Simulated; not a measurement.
# C2H8BNO2: trial inputs and their diagnosis

3 inputs were typed for C2H8BNO2. Each is run as it stands; the log then has to tell whether the result can be used.

Method: the settings change from run to run; program: unnamed code, Gaussian basis.

## Step 1: The molecule

The geometry comes from an earlier relaxation with PBE0-D4 in a triple-zeta def2 set; it is a stationary point, not always the lowest conformer.

SMILES `COB(N)OC`, 14 atoms, charge 0, spin multiplicity 1.

Atoms are counted from 1 here; the program's logs count them from 0.

Bond lengths: C1–O2 1.403 Å, C1–H7 1.091 Å, C1–H8 1.096 Å, C1–H9 1.096 Å, O2–B3 1.373 Å, B3–N4 1.412 Å, B3–O5 1.368 Å, N4–H10 1.003 Å, N4–H11 1.002 Å, O5–C6 1.408 Å, C6–H12 1.094 Å, C6–H13 1.094 Å, C6–H14 1.091 Å. Angles: O2–C1–H7 108.2°, O2–C1–H8 111.6°, O2–C1–H9 111.6°, H7–C1–H8 108.3°, H7–C1–H9 108.3°, H8–C1–H9 108.8°, C1–O2–B3 120.8°, O2–B3–N4 123.4°, O2–B3–O5 118.6°, N4–B3–O5 118.1°, B3–N4–H10 121.0°, B3–N4–H11 124.4°, H10–N4–H11 114.6°, B3–O5–C6 120.2°, O5–C6–H12 111.6°, O5–C6–H13 111.5°, O5–C6–H14 107.6°, H12–C6–H13 108.2° and more.

## Step 2: Try 1

in.yaml

```yaml
crystal:
  periodic: [false, false, false]
  atoms:
    - {symbol: C, position_ang: [-1.955996, 0.499190, -0.251694]}
    - {symbol: O, position_ang: [-0.637988, 0.491102, 0.229287]}
    - {symbol: B, position_ang: [0.285494, -0.397302, -0.264512]}
    - {symbol: N, position_ang: [-0.009401, -1.346264, -1.267194]}
    - {symbol: O, position_ang: [1.557817, -0.365985, 0.237757]}
    - {symbol: C, position_ang: [1.900930, 0.562016, 1.239906]}
    - {symbol: H, position_ang: [-2.506114, 1.278319, 0.277422]}
    - {symbol: H, position_ang: [-2.457337, -0.459054, -0.071510]}
    - {symbol: H, position_ang: [-1.992797, 0.720315, -1.324924]}
    - {symbol: H, position_ang: [0.693629, -1.978926, -1.602079]}
    - {symbol: H, position_ang: [-0.906258, -1.451863, -1.700762]}
    - {symbol: H, position_ang: [1.763173, 1.592104, 0.897931]}
    - {symbol: H, position_ang: [1.299699, 0.419118, 2.142715]}
    - {symbol: H, position_ang: [2.952350, 0.408032, 1.486256]}
basis:
  gaussian: {orbitals: 6-31G, point_charges: [{charge: -1.00, position_ang: [6.348, 0.704, -0.471]}]}
total_charge: 1
magnetization: {spin_polarized: true, initial_magnetization: 2}
hamiltonian: {xc: {name: rPW86-PBE}, dispersion: d4}
output: {forces: true}
```

Launch:

```bash
$ dft run in.yaml --threads 4 --pin off --events-out ev --progress --plain --max-ram 11315MiB
```

Log:

```text
Error: a molecule whose nuclei and cores have a total charge of 48 cannot have a net charge of 1 together with 2 unpaired electrons
```

Wall time 0.05 s (4 threads of Arm Neoverse V1, shared host).

What is wrong: The program refused the input. The number of unpaired electrons doesn't fit the electron count. 

## Step 3: Try 2

in.yaml

```yaml
crystal:
  periodic: [false, false, false]
  atoms:
    - {symbol: C, position_ang: [-1.955996, 0.499190, -0.251694]}
    - {symbol: O, position_ang: [-0.637988, 0.491102, 0.229287]}
    - {symbol: B, position_ang: [0.285494, -0.397302, -0.264512]}
    - {symbol: N, position_ang: [-0.009401, -1.346264, -1.267194]}
    - {symbol: O, position_ang: [1.557817, -0.365985, 0.237757]}
    - {symbol: C, position_ang: [1.900930, 0.562016, 1.239906]}
    - {symbol: H, position_ang: [-2.506114, 1.278319, 0.277422]}
    - {symbol: H, position_ang: [-2.457337, -0.459054, -0.071510]}
    - {symbol: H, position_ang: [-1.992797, 0.720315, -1.324924]}
    - {symbol: H, position_ang: [0.693629, -1.978926, -1.602079]}
    - {symbol: H, position_ang: [-0.906258, -1.451863, -1.700762]}
    - {symbol: H, position_ang: [1.763173, 1.592104, 0.897931]}
    - {symbol: H, position_ang: [1.299699, 0.419118, 2.142715]}
    - {symbol: H, position_ang: [2.952350, 0.408032, 1.486256]}
basis:
  gaussian: {orbitals: ANO-RCC-VTZP, fitting: {mean_field: def2-universal-jkfit}, nuclear_model: gaussian}
hamiltonian: {xc: {name: HF}}
correlation: {active_space: {window: {electrons: 3, orbitals: 2}}}
output: {forces: true}
```

Same command.

Log:

```text
Functional definition: HF
  name "HF"
  cite "Fock, Z. Phys. 61, 126 (1930) doi:10.1007/BF01340294"
  parent pbe
  exchange = exact_x
  correlation = 0
600 factors; integrals over basis functions are off by at most 9.0e-1 eV
mean field evaluation 1: about -8422.5756 eV, gradient 4.8e1 eV
mean field evaluation 2: about -8426.3300 eV, gradient 2.4e1 eV
mean field evaluation 4: about -8427.3048 eV, gradient 1.0e0 eV
mean field -8427.30777536 eV, -309.6978485102 hartree, gradient 2.1e-6 eV, S^2 0.000000; 0 other end points of the search recorded, 0 dependent functions left out
reference -8427.30777536 eV, -309.6978485102 hartree; 24, 24 occupied and 268, 268 virtual orbitals, 600 factors
Error: 3 electrons in 2 orbitals form no window around the highest filled level of the reference
```

It took 2.9 s on 4 threads of Arm Neoverse V1, shared host.

**Diagnosis.** The run stopped with an error. The active space doesn't fit the electrons. To mend it, choose a window whose electrons and orbitals fit the reference.

## Step 4: Try 3

in.yaml

```yaml
crystal:
  periodic: [false, false, false]
  atoms:
    - {symbol: C, position_ang: [-1.955996, 0.499190, -0.251694]}
    - {symbol: O, position_ang: [-0.637988, 0.491102, 0.229287]}
    - {symbol: B, position_ang: [0.285494, -0.397302, -0.264512]}
    - {symbol: N, position_ang: [-0.009401, -1.346264, -1.267194]}
    - {symbol: O, position_ang: [1.557817, -0.365985, 0.237757]}
    - {symbol: C, position_ang: [1.900930, 0.562016, 1.239906]}
    - {symbol: H, position_ang: [-2.506114, 1.278319, 0.277422]}
    - {symbol: H, position_ang: [-2.457337, -0.459054, -0.071510]}
    - {symbol: H, position_ang: [-1.992797, 0.720315, -1.324924]}
    - {symbol: H, position_ang: [0.693629, -1.978926, -1.602079]}
    - {symbol: H, position_ang: [-0.906258, -1.451863, -1.700762]}
    - {symbol: H, position_ang: [1.763173, 1.592104, 0.897931]}
    - {symbol: H, position_ang: [1.299699, 0.419118, 2.142715]}
    - {symbol: H, position_ang: [2.952350, 0.408032, 1.486256]}
basis:
  gaussian: {orbitals: def2-TZVPD}
hamiltonian: {xc: {name: HF}, dispersion: d2}
output: {forces: true}
```

Launched as before.

Log:

```text
Error: YAML parse error: error: line 20 column 43: hamiltonian.dispersion: `d2` is not `none`, `rvv10`, `d3bj`, `d3bjatm`, `d4` or a map `{method: …, s8: …, a1: …, a2_bohr: …}` (numbers without units, a2 in bohr) or `{method: …, functional: …}`
  --> <input>:20:43
   |
18 | basis:
19 |   gaussian: {orbitals: def2-TZVPD}
20 | hamiltonian: {xc: {name: HF}, dispersion: d2}
   |                                           ^ hamiltonian.dispersion: `d2` is not `none`, `rvv10`, `d3bj`, `d3bjatm`, `d4` or a map `{method: …, s8: …, a1: …, a2_bohr: …}` (numbers without units, a2 in bohr) or `{method: …, functional: …}`
21 | output: {forces: true}
   |
```

Run time: 0.05 s. Hardware: 4 threads of Arm Neoverse V1, shared host.

What is wrong: Refused before any calculation. d2 isn't among the dispersion terms that the program offers. To mend it, name d3bj, d3bjatm, d4 or rvv10, or leave the key out.

## Step 5: How the tries ended

```
try            level                ended                                                            cause    time
  1  rPW86-PBE/6-31G              refused  the number of unpaired electrons doesn't fit the electron count  0.05 s
  2  HF/ANO-RCC-VTZP  stopped by an error                       the active space doesn't fit the electrons   2.9 s
  3    HF/def2-TZVPD              refused      d2 isn't among the dispersion terms that the program offers  0.05 s
```

**Reading.** 2 refused, 1 stopped by an error. A refusal costs next to no computing time.
